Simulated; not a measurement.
The system is TeAs.

```
Te As
1.0
     0.00000    2.96767    2.96767
     2.96767    0.00000    2.96767
     2.96767    2.96767    0.00000
Te As
1 1
Direct
  0.50000 0.50000 0.50000
  0.00000 0.00000 0.00000
```

The cell comes from a database or a generator and needn't be the stable form of this composition.

| Property | Result |
| --- | --- |
| Program | unnamed code |
| Task | relaxation of cell and atoms |
| Functional | PBE0 |
| Potentials or basis | built-in PAW |
| Cutoff | 420 eV (not typed: the program's choice for these potentials) |
| k mesh | 4 × 4 × 4 |
| Occupations | fermi-dirac, width 0.05 eV |
| Spin | no spin polarisation |

At the start: volume 26.14 Å³/atom.

Q: Where does the relaxation end?

A: It ends after 5 steps and the volume is 25.13 Å³/atom (-3.8 %); space group Fm-3m (No. 225, to 0.05 Å).

Step by step:
| step | energy change (eV) | largest force (eV/Å) | volume (Å³) |
| --- | --- | --- | --- |
| 1 | 0.0000 | 0.0000 | 52.27 |
| 2 | -0.0044 | 0.0000 | 48.44 |
| 3 | -0.0184 | 0.0000 | 50.16 |
| 4 | -0.0184 | 0.0000 | 50.26 |
| 5 | -0.0179 | 0.0000 | 50.26 |

Final structure:
```
Te As
1.0
     0.00000    2.92914    2.92914
     2.92914    0.00000    2.92914
     2.92914    2.92914    0.00000
Te As
1 1
Direct
  0.50000 0.50000 0.50000
  0.00000 0.00000 0.00000
```

Caveat: the k mesh is coarse (spacing up to 0.46 Å⁻¹), so the values aren't converged, least of all with exact exchange; the plane-wave basis is chosen anew once the cell has moved, so the energies of steps on either side of that aren't comparable; the PAW data sets come from PBE, with cores solved anew for the run's functional, which leaves a small shift of forces and pressure.

Timing: the PBE0 cell relaxation behind this (2 atoms in its input) needed 2 min of wall time on one NVIDIA H100 GPU, with 2 threads of AMD EPYC 7R13 (Zen 3). The host was shared, so the time is rough. The program was a development build.
